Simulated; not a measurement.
# LiNd: what a guessed cell relaxes into

The task: take a trial cell of LiNd to zero force and stress.

Program: an electronic-structure code. Level of theory: DFT PBE, scalar-relativistic, plane waves, PAW; 4f electrons in the core of a trivalent norm-conserving potential. These are calculated values, not measurements.

**1. The structure to begin with**

It takes space group Pm-3m (No. 221, cubic). Conventional cell: a = 3.437 Å, b = 3.437 Å, c = 3.437 Å, α = 90.00°, β = 90.00°, γ = 90.00°. Around Li (site symmetry m-3m) lie 8 Nd at 2.98 Å. Nd (site symmetry m-3m) has 8 Li at 2.98 Å in its first shell of neighbours.

Coordinates:

```
Li Nd
1.0
     3.43665    0.00000    0.00000
     0.00000    3.43665    0.00000
     0.00000    0.00000    3.43665
Li Nd
1 1
Direct
  0.50000 0.50000 0.50000
  0.00000 0.00000 0.00000
```

Recipe of the guess: species swapped into a database cell of DyIn (Pm-3m, No. 221), with Nd on the Dy sites and Li on the In sites. The dimensions are guesses.

**2. A first look at the guess**

The input, input.yaml:

```yaml
crystal:
  lattice:
    - [3.43665451, 0.0, 0.0]
    - [0.0, 3.43665451, 0.0]
    - [0.0, 0.0, 3.43665451]
  atoms:
    - { symbol: Li, position: [0.5, 0.5, 0.5] }
    - { symbol: Nd, position: [0.0, 0.0, 0.0] }
basis:
  ecutwfc: 660
kpoints:
  mp_grid: { grid: [6, 6, 6] }
hamiltonian:
  xc: pbe
  pseudopotentials:
    kind: paw
    paw: { Nd: "pseudopotentials/pbe/nc/lanthanide_3plus/Nd.nc.paw" }
scf:
  occupations: { method: gaussian, width: 0.1 }
  lower_state_search: "off"
output:
  forces: true
  stress: true
  eigenvalues: true
```

Run with:

```
$ dft run input.yaml --threads 1 --pin off --max-ram 2560MiB --backend cpu --events-out ev --progress --plain --runs-dir out
```

The program printed, cut to the lines that bear on the results:

```text
Warning: RAYON_NUM_THREADS=1 ignored (pool sized by the plan → 1); use --threads N
Nd: read from a norm-conserving record beside PAW files; such a site has no one-centre terms, and under a hybrid no exact exchange with its core (scaled_semilocal), whatever hamiltonian.pseudopotentials.frozen_core_exchange says
[...]
Pseudopotentials: kind: paw
Pseudopotential: Li, paw, valence charge 3, recommended cutoff 420 eV (normal), Li.paw
Pseudopotential: Nd, nc, valence charge 11, recommended cutoff 653.07327 eV (normal), <dir>
Functional definition: PBE
[...]
Crystal: 2 atoms, lattice volume = 40.589 Å³
Basis set: ecut = 660 eV, 1551 PW (Γ), exchange–correlation on 60×60×60 points (8 copies of the dense FFT grid, shifted against one another)
Bands: 11, of which v1, the nominal top of the filled ones, is band 7 counted from 1 (6 counted from 0)
Symmetry: 48 space group operations
Space group: Pm-3m (ITA 221), of the structure as read, at distance tolerance 3.4e-5 Å
k-points: 20 of 216
[...]
SCF iter   1: F=—  HF=-1244.000889 eV  |F-HF|=—  |Δ(HF+E_count)|=         —  Δρ=1.46e-2  dr2=1.47e-1  ethr=3.10e-3  ⟨swp⟩=5.0  Hψ=1174  notcnv=0
[...]
SCF iter   6: F=-1243.905513 eV  HF=-1243.905513 eV  |F-HF|=2.63e-10  |Δ(HF+E_count)|=   6.98e-8  Δρ=1.42e-6  dr2=9.54e-10  ethr=7.14e-10  ⟨swp⟩=5.9  Hψ=1074  notcnv=0
[...]
SCF converged after 6 iterations
Free energy (F): -1243.905513 eV
[...]
E sigma→0 (E₀):  -1243.900279 eV
Entropy (-TS):   -0.010468 eV (-5.234 meV/atom)
Fermi energy:    10.448126 eV
[...]
--- Forces (eV/Å), atoms counted from 1 ---
  atom   1  Li     0.00000000    -0.00000000     0.00000000
  atom   2  Nd    -0.00000000    -0.00000000    -0.00000000
[...]
--- Stress (GPa, compression-positive) ---
       13.418819       0.000000       0.000000
        0.000000      13.418819       0.000000
        0.000000       0.000000      13.418819
  P = ⅓ Tr σ = 13.4188 GPa (134.188 kbar)
--- Band table (eV; the first three rows and the last of 20) ---
  k-point 0: bands = ["-35.2128", "-27.1791", "-7.8876", "-7.8876", "-7.8876", "6.4667", "9.6042", "9.6042", "15.8605", "15.8605", "15.8605"]
[...]
```

It took 1.1 s on 1 thread of Arm Neoverse V1, shared host; peak memory 0.26 GiB.

The probe gives pressure 13.4 GPa, largest force 0.00 eV/Å, gap on this mesh none (metal). A cheap, loose relaxation comes first.

**3. Coarse relaxation**

Changes to input.yaml since step 2:

```diff
@@ -24 +24,6 @@
   eigenvalues: true
+relax:
+  adjacent_minimum: "off"
+  f_tol: 0.04
+  max_steps: 70
+  cell: { stress_tol: 0.4 }
```

Run with:

```
$ dft run input.yaml --threads 1 --pin off --max-ram 2560MiB --backend cpu --events-out ev --progress --plain --runs-dir out
```

The program printed:

```text
Warning: RAYON_NUM_THREADS=1 ignored (pool sized by the plan → 1); use --threads N
Nd: read from a norm-conserving record beside PAW files; such a site has no one-centre terms, and under a hybrid no exact exchange with its core (scaled_semilocal), whatever hamiltonian.pseudopotentials.frozen_core_exchange says
Engine: dft, aarch64-unknown-linux-gnu
[... 4 set-up lines as earlier in the session ...]
  parameter kappa = 0.804
  parameter beta = 0.06672455060314922
  exchange = pbe_x(kappa = kappa, mu = beta*pi^2/3)
  correlation = pbe_c(beta = beta)
Crystal: 2 atoms, lattice volume = 40.589 Å³
Basis set: ecut = 660 eV, 1551 PW (Γ), exchange–correlation on 60×60×60 points (8 copies of the dense FFT grid, shifted against one another)
Bands: 11, of which v1, the nominal top of the filled ones, is band 7 counted from 1 (6 counted from 0)
[... 2 set-up lines as earlier in the session ...]
k-points: 20 of 216
Non-local potential: Li, projectors of the file, l = 0: 3, l = 1: 2, l = 2: 1
Non-local potential: Nd, projectors of the file, l = 0: 2, l = 1: 2, l = 2: 2, l = 3: 1
PAW form: soft (Blöchl's): semilocal exchange-correlation on the pseudo side does not see the compensation charge
PAW one-centre angular grid: Li, 110 points (default); XC on 64 Gauss nodes
Initial density: superposition of atomic densities (chi_scale 0.1, normalization cell, long waves kept (reshape's long-wave potential 0.00 eV rms))
Initial wavefunctions: pseudopotential atomic-orbital guess
Functional: x = pbe(κ = 0.804, μ = 0.2195149727645171), c = pbe(β = 0.06672455060314922)
SCF iter   1: F=—  HF=-1244.000889 eV  |F-HF|=—  |Δ(HF+E_count)|=         —  Δρ=1.46e-2  dr2=1.47e-1  ethr=3.10e-3  ⟨swp⟩=5.0  Hψ=1174  notcnv=0
preconditioner: auto → none  [metal: Δε(μ)=0.091 eV  Ē_g=3.900 eV  σ=0.100 eV  W_gap=0.43  n_scr=6 (ndim 8)  ℏωp=11.7 eV  f_vac=0.000  D(μ)=2.68/eV (n_scr^D=26)  sad-step TF]
SCF iter   2: F=—  HF=-1243.928530 eV  |F-HF|=—  |Δ(HF+E_count)|=   7.24e-2  Δρ=8.22e-3  dr2=4.88e-2  ethr=1.05e-3  ⟨swp⟩=2.0  Hψ=440  notcnv=0
SCF iter   3: F=—  HF=-1243.905613 eV  |F-HF|=—  |Δ(HF+E_count)|=   2.29e-2  Δρ=7.88e-4  dr2=2.25e-4  ethr=3.49e-4  ⟨swp⟩=2.5  Hψ=411  notcnv=0
SCF iter   4: F=—  HF=-1243.905517 eV  |F-HF|=—  |Δ(HF+E_count)|=   9.58e-5  Δρ=9.95e-5  dr2=4.25e-6  ethr=1.60e-6  ⟨swp⟩=2.2  Hψ=317  notcnv=0
SCF iter   5: F=—  HF=-1243.905513 eV  |F-HF|=—  |Δ(HF+E_count)|=   4.03e-6  Δρ=2.02e-5  dr2=1.85e-7  ethr=3.03e-8  ⟨swp⟩=2.1  Hψ=348  notcnv=0
SCF iter   6: F=-1243.905513 eV  HF=-1243.905513 eV  |F-HF|=2.63e-10  |Δ(HF+E_count)|=   6.98e-8  Δρ=1.42e-6  dr2=9.54e-10  ethr=7.14e-10  ⟨swp⟩=5.9  Hψ=1074  notcnv=0
SCF 1 converged in 6 iterations: F = -1243.905513 eV  dr2 = 9.54e-10
relax step   1: F+E_penalty+E_count = -1243.90551266 eV  Δ(F+E_penalty+E_count) = +0.000e0 eV  max|allowed force component| = 6.040e-30 eV/Å  Δτ_max = 0.0000 Å  P = +13.419 GPa  Ω = 40.589 Å³  (6 SCF iters, dr2 threshold 1.00e-7 eV, accepted)
Crystal: 2 atoms, lattice volume = 46.972 Å³
Basis set: ecut = 660 eV, 1839 PW (Γ), exchange–correlation on 60×60×60 points (8 copies of the dense FFT grid, shifted against one another)
Initial density: handed on by an earlier stage of this run
Initial wavefunctions: those handed on with the density
iter 1 solved again at ethr=6.31e-5 eV; its pass at ethr=3.10e-3 eV (dr2=8.84e-3 eV) is discarded
SCF iter   1: F=—  HF=-1244.270347 eV  |F-HF|=—  |Δ(HF+E_count)|=         —  Δρ=4.08e-3  dr2=8.27e-3  ethr=6.31e-5  ⟨swp⟩=1.2  Hψ=1716  notcnv=0
preconditioner: auto → none  [metal: Δε(μ)=0.058 eV  Ē_g=3.402 eV  σ=0.100 eV  W_gap=0.30  n_scr=6 (ndim 8)  ℏωp=10.8 eV  f_vac=0.000  D(μ)=2.74/eV (n_scr^D=26)]
SCF iter   2: F=—  HF=-1244.266704 eV  |F-HF|=—  |Δ(HF+E_count)|=   3.64e-3  Δρ=1.52e-3  dr2=1.26e-3  ethr=5.91e-5  ⟨swp⟩=2.0  Hψ=340  notcnv=0
SCF iter   3: F=—  HF=-1244.266139 eV  |F-HF|=—  |Δ(HF+E_count)|=   5.65e-4  Δρ=2.29e-4  dr2=2.24e-5  ethr=9.01e-6  ⟨swp⟩=2.1  Hψ=363  notcnv=0
SCF iter   4: F=—  HF=-1244.266131 eV  |F-HF|=—  |Δ(HF+E_count)|=   7.38e-6  Δρ=7.53e-5  dr2=1.10e-6  ethr=1.60e-7  ⟨swp⟩=2.8  Hψ=376  notcnv=0
SCF iter   5: F=-1244.266131 eV  HF=-1244.266131 eV  |F-HF|=1.33e-8  |Δ(HF+E_count)|=   6.96e-8  Δρ=6.83e-6  dr2=2.20e-8  ethr=1.43e-9  ⟨swp⟩=6.1  Hψ=1085  notcnv=0
SCF 2 converged in 5 iterations: F = -1244.266131 eV  dr2 = 2.20e-8
relax step   2: F+E_penalty+E_count = -1244.26613128 eV  Δ(F+E_penalty+E_count) = -3.606e-1 eV  max|allowed force component| = 2.917e-31 eV/Å  Δτ_max = 0.0000 Å  P = +5.460 GPa  Ω = 46.972 Å³  energy of the carried Pulay correction = -1.665e-4 eV  (5 SCF iters, dr2 threshold 2.00e-7 eV, accepted)
Crystal: 2 atoms, lattice volume = 52.632 Å³
Basis set: ecut = 660 eV, 2007 PW (Γ), exchange–correlation on 60×60×60 points (8 copies of the dense FFT grid, shifted against one another)
iter 1 solved again at ethr=2.64e-5 eV; its pass at ethr=3.10e-3 eV (dr2=3.69e-3 eV) is discarded
SCF iter   1: F=—  HF=-1244.382916 eV  |F-HF|=—  |Δ(HF+E_count)|=         —  Δρ=2.59e-3  dr2=3.54e-3  ethr=2.64e-5  ⟨swp⟩=1.8  Hψ=1755  notcnv=0
preconditioner: auto → none  [insulator: Δε(μ)=0.116 eV  Ē_g=3.123 eV  σ=0.100 eV  W_gap=0.53  n_scr=6 (ndim 8)  ℏωp=10.2 eV  f_vac=0.000  D(μ)=3.17/eV (n_scr^D=26)  ε∞_Penn≈11.7]
SCF iter   2: F=—  HF=-1244.381621 eV  |F-HF|=—  |Δ(HF+E_count)|=   1.30e-3  Δρ=1.05e-3  dr2=5.58e-4  ethr=2.53e-5  ⟨swp⟩=1.1  Hψ=224  notcnv=0
SCF iter   3: F=—  HF=-1244.381384 eV  |F-HF|=—  |Δ(HF+E_count)|=   2.37e-4  Δρ=7.80e-5  dr2=1.31e-6  ethr=3.99e-6  ⟨swp⟩=2.4  Hψ=370  notcnv=0
SCF iter   4: F=—  HF=-1244.381390 eV  |F-HF|=—  |Δ(HF+E_count)|=   6.56e-6  Δρ=1.33e-5  dr2=1.81e-7  ethr=1.43e-9  ⟨swp⟩=7.5  Hψ=1217  notcnv=0
SCF iter   5: F=-1244.381390 eV  HF=-1244.381390 eV  |F-HF|=5.14e-9  |Δ(HF+E_count)|=   3.58e-8  Δρ=3.43e-6  dr2=8.21e-9  ethr=1.30e-9  ⟨swp⟩=2.8  Hψ=842  notcnv=0
SCF 3 converged in 5 iterations: F = -1244.381390 eV  dr2 = 8.21e-9
relax step   3: F+E_penalty+E_count = -1244.38139004 eV  Δ(F+E_penalty+E_count) = -1.153e-1 eV  max|allowed force component| = 4.520e-31 eV/Å  Δτ_max = 0.0000 Å  P = +1.391 GPa  Ω = 52.632 Å³  energy of the carried Pulay correction = -2.953e-4 eV  (5 SCF iters, dr2 threshold 2.00e-7 eV, accepted)
Crystal: 2 atoms, lattice volume = 54.889 Å³
Basis set: ecut = 660 eV, 2103 PW (Γ), exchange–correlation on 60×60×60 points (8 copies of the dense FFT grid, shifted against one another)
iter 1 solved again at ethr=7.66e-7 eV; its pass at ethr=3.10e-3 eV (dr2=1.07e-4 eV) is discarded
SCF iter   1: F=—  HF=-1244.391908 eV  |F-HF|=—  |Δ(HF+E_count)|=         —  Δρ=7.12e-4  dr2=2.18e-4  ethr=7.66e-7  ⟨swp⟩=3.2  Hψ=1796  notcnv=0
eigensolver tolerance schedule calibrated: the retry pair's looser diagonalisation under-reported the residual by θ = 0.51 (0.14/decade); ethr = c·dr2/N_el runs at the constant in force after the calibration composes with the one it found (an armed cap, an earlier calibration), c = 5.0e-2
preconditioner: auto → none  [metal: Δε(μ)=0.094 eV  Ē_g=3.020 eV  σ=0.100 eV  W_gap=0.45  n_scr=6 (ndim 8)  ℏωp=10.0 eV  f_vac=0.000  D(μ)=3.22/eV (n_scr^D=26)]
SCF iter   2: F=—  HF=-1244.391818 eV  |F-HF|=—  |Δ(HF+E_count)|=   9.00e-5  Δρ=2.95e-4  dr2=3.62e-5  ethr=7.66e-7  ⟨swp⟩=2.1  Hψ=331  notcnv=0
SCF iter   3: F=—  HF=-1244.391812 eV  |F-HF|=—  |Δ(HF+E_count)|=   6.33e-6  Δρ=3.65e-5  dr2=6.02e-7  ethr=1.30e-7  ⟨swp⟩=2.0  Hψ=365  notcnv=0
SCF iter   4: F=-1244.391812 eV  HF=-1244.391812 eV  |F-HF|=3.65e-8  |Δ(HF+E_count)|=   1.93e-8  Δρ=1.41e-5  dr2=5.66e-8  ethr=7.18e-10  ⟨swp⟩=6.5  Hψ=1087  notcnv=0
SCF 4 converged in 4 iterations: F = -1244.391812 eV  dr2 = 5.66e-8
relax step   4: F+E_penalty+E_count = -1244.39181162 eV  Δ(F+E_penalty+E_count) = -1.042e-2 eV  max|allowed force component| = 8.217e-31 eV/Å  Δτ_max = 0.0000 Å  P = +0.120 GPa  Ω = 54.889 Å³  energy of the carried Pulay correction = -3.425e-4 eV  (4 SCF iters, dr2 threshold 2.00e-7 eV, accepted)
Basis set: ecut = 660 eV, 2103 PW (Γ), exchange–correlation on 64×64×64 points (8 copies of the dense FFT grid, shifted against one another)
Initial wavefunctions: pseudopotential atomic-orbital guess (no wavefunctions were taken with the density)
iter 1 solved again at ethr=8.56e-8 eV; its pass at ethr=3.10e-3 eV (dr2=1.20e-5 eV) is discarded
SCF iter   1: F=—  HF=-1244.396552 eV  |F-HF|=—  |Δ(HF+E_count)|=         —  Δρ=3.71e-4  dr2=6.57e-6  ethr=8.56e-8  ⟨swp⟩=3.5  Hψ=1876  notcnv=0
preconditioner: auto → none  [metal: Δε(μ)=0.093 eV  Ē_g=3.021 eV  σ=0.100 eV  W_gap=0.45  n_scr=6 (ndim 8)  ℏωp=10.0 eV  f_vac=0.000  D(μ)=3.22/eV (n_scr^D=26)]
SCF iter   2: F=—  HF=-1244.396617 eV  |F-HF|=—  |Δ(HF+E_count)|=   6.52e-5  Δρ=1.86e-4  dr2=1.44e-6  ethr=4.70e-8  ⟨swp⟩=2.0  Hψ=362  notcnv=0
SCF iter   3: F=—  HF=-1244.396642 eV  |F-HF|=—  |Δ(HF+E_count)|=   2.44e-5  Δρ=1.27e-5  dr2=1.99e-8  ethr=1.03e-8  ⟨swp⟩=2.0  Hψ=365  notcnv=0
SCF iter   4: F=—  HF=-1244.396642 eV  |F-HF|=—  |Δ(HF+E_count)|=   1.02e-7  Δρ=2.26e-6  dr2=6.13e-9  ethr=9.14e-12  ⟨swp⟩=6.2  Hψ=1070  notcnv=0
SCF iter   5: F=-1244.396642 eV  HF=-1244.396642 eV  |F-HF|=6.50e-11  |Δ(HF+E_count)|=   2.36e-9  Δρ=4.51e-7  dr2=2.73e-11  ethr=9.14e-12  ⟨swp⟩=3.1  Hψ=892  notcnv=0
SCF 5 converged in 5 iterations: F = -1244.396642 eV  dr2 = 2.73e-11
relax step   5: F+E_penalty+E_count = -1244.39664186 eV  Δ(F+E_penalty+E_count) = -4.830e-3 eV  max|allowed force component| = 3.780e-31 eV/Å  Δτ_max = 0.0000 Å  P = +0.319 GPa  Ω = 54.889 Å³  stress off target by 3.19e-1 GPa  SCF on the basis re-selected at this cell (its energy is not comparable with the rows above)  (5 SCF iters)
basis re-selected at this cell: Δ(F+E_penalty+E_count) = -4.830e-3 eV, ΔP = +0.199 GPa vs the last step (what re-selecting the basis moved, of the pressure what is left beyond the Pulay correction that the steps carried, after the strain that the cell walked since its last selection, with what the two solves' SCF thresholds leave and, on support functions, any second-order correction that the steps lacked; it is no measure of the basis error at this ecutwfc). The dense FFT grid was sized anew with the basis: this SCF ran on 32×32×32 points, the steps before it on 30×30×30, so part of this shift can come from that change (see relax.cell in the input reference). This SCF's stress stands 3.19e-1 GPa from its target on what of the cell is left free (relax.cell.stress_tol is 4.00e-1 GPa) and its largest allowed force component is 3.78e-31 eV/Å (relax.f_tol is 4.00e-2 eV/Å): within both
SCF converged after 5 iterations
Free energy (F): -1244.396642 eV
Harris-Foulkes:  -1244.396642 eV  (|F-HF|=6.50e-11)
Internal energy: -1244.380533 eV  (E = F + TS)
E sigma→0 (E₀):  -1244.388587 eV
Entropy (-TS):   -0.016109 eV (-8.054 meV/atom)
Fermi energy:    7.156841 eV
--- Per-component energies (eV) ---
  E_band       = -187.185824
  E_kinetic    = 260.812744
  E_local      = -618.135091  (includes V_loc(G=0)·N_el)
  E_nonlocal   = 19.102995
  E_hartree    = 177.613496
  E_xc         = -263.673097
  E_vxc        = -191.591736  (∫ρ·V_xc dr)
  E_paw        = -21.047295  (= ΣΔE_a)
  E_vpaw       = -12.601751  (= ΣTr[D̂ρ^β])
  E_aug_tail   = -0.000051  (compensation charges beyond the density's cutoff)
  E_ewald      = -799.054235
  E_smearing   = -0.016109  (= −TS)
  E_closure    = -0.000000  (closes the sum)
  Σ components = -1244.396642   (vs F -1244.396642, Δ=0.00e0)
--- Forces (eV/Å), atoms counted from 1 ---
  atom   1  Li    -0.00000000     0.00000000     0.00000000
  atom   2  Nd    -0.00000000    -0.00000000     0.00000000
  max |Σ_I F_I| component: 8.22e-31 eV/Å
--- Stress (GPa, compression-positive) ---
        0.319024      -0.000000      -0.000000
       -0.000000       0.319024       0.000000
       -0.000000       0.000000       0.319024
  P = ⅓ Tr σ = 0.3190 GPa (3.190 kbar)
--- Band table (eV; the first three rows and the last of 20) ---
  k-point 0: bands = ["-38.4882", "-31.0474", "-11.9396", "-11.9396", "-11.9396", "3.3943", "6.7953", "6.7953", "11.1428", "11.1428", "11.1428"]
  k-point 1: bands = ["-38.4881", "-31.0409", "-12.0452", "-11.9302", "-11.9302", "3.7411", "6.9310", "7.0077", "10.1640", "10.1640", "11.2041"]
  k-point 2: bands = ["-38.4878", "-31.0280", "-12.2485", "-11.9111", "-11.9111", "4.5128", "7.1789", "7.2379", "9.1569", "9.1569", "11.3320"]
  k-point 19: bands = ["-38.4867", "-30.9709", "-12.2417", "-12.2417", "-12.2417", "6.0287", "6.0287", "6.0287", "12.0958", "12.6910", "12.6910"]
--- Relaxed structure (4 steps of the walk, 4 accepted, 1 SCFs on fresh bases) ---
  F+E_penalty+E_count = -1244.39664186 eV   max|allowed force component| = 3.780e-31 eV/Å   (the final SCF, on the basis selected at the relaxed cell)
  cell:  # Å, volume = 54.8888 Å³
    - [3.8003874012013554, -4.33334237487128e-34, -1.2839532962581572e-34]
    - [-1.7654357823549657e-34, 3.8003874012013554, -2.5679065925163143e-34]
    - [-1.2839532962581572e-34, -2.5679065925163143e-34, 3.8003874012013554]
  atoms:
    - { symbol: Li, position: [0.5, 0.5, 0.5] }
    - { symbol: Nd, position: [-7.355359826397998e-35, 5.837587163796389e-37, -3.502552298290576e-36] }
```

Run time: 6.6 s. Hardware: 1 thread of Arm Neoverse V1, shared host; peak memory 0.3 GiB.

Step by step:

```
step  energy from step 1 (eV/cell)  largest force component (eV/Å)  pressure (GPa)  volume (Å³)
   1                        0.0000                          0.0000           13.42        40.59
   2                       -0.3606                          0.0000            5.46        46.97
   3                       -0.4759                          0.0000            1.39        52.63
   4                       -0.4863                          0.0000            0.12        54.89
   5                       -0.4911                          0.0000            0.32        54.89
```

Step 1 is the start. Step 5 repeats the geometry before it on a plane-wave basis chosen anew for that cell, so its energy need not be comparable with the rows above.

|  | before | after | change |
| --- | --- | --- | --- |
| a (Å) | 3.437 | 3.800 | +10.6 % |
| b (Å) | 3.437 | 3.800 | +10.6 % |
| c (Å) | 3.437 | 3.800 | +10.6 % |
| volume (Å³/atom) | 20.29 | 27.44 | +35.2 % |
| shortest distance (Å) | 2.976 | 3.291 | +10.6 % |
| space group (0.01 Å) | Pm-3m | Pm-3m | same |

The run keeps the 48 symmetry operations of the start, so it could not have lowered the symmetry.

(Part 1 of 2 ends here.)
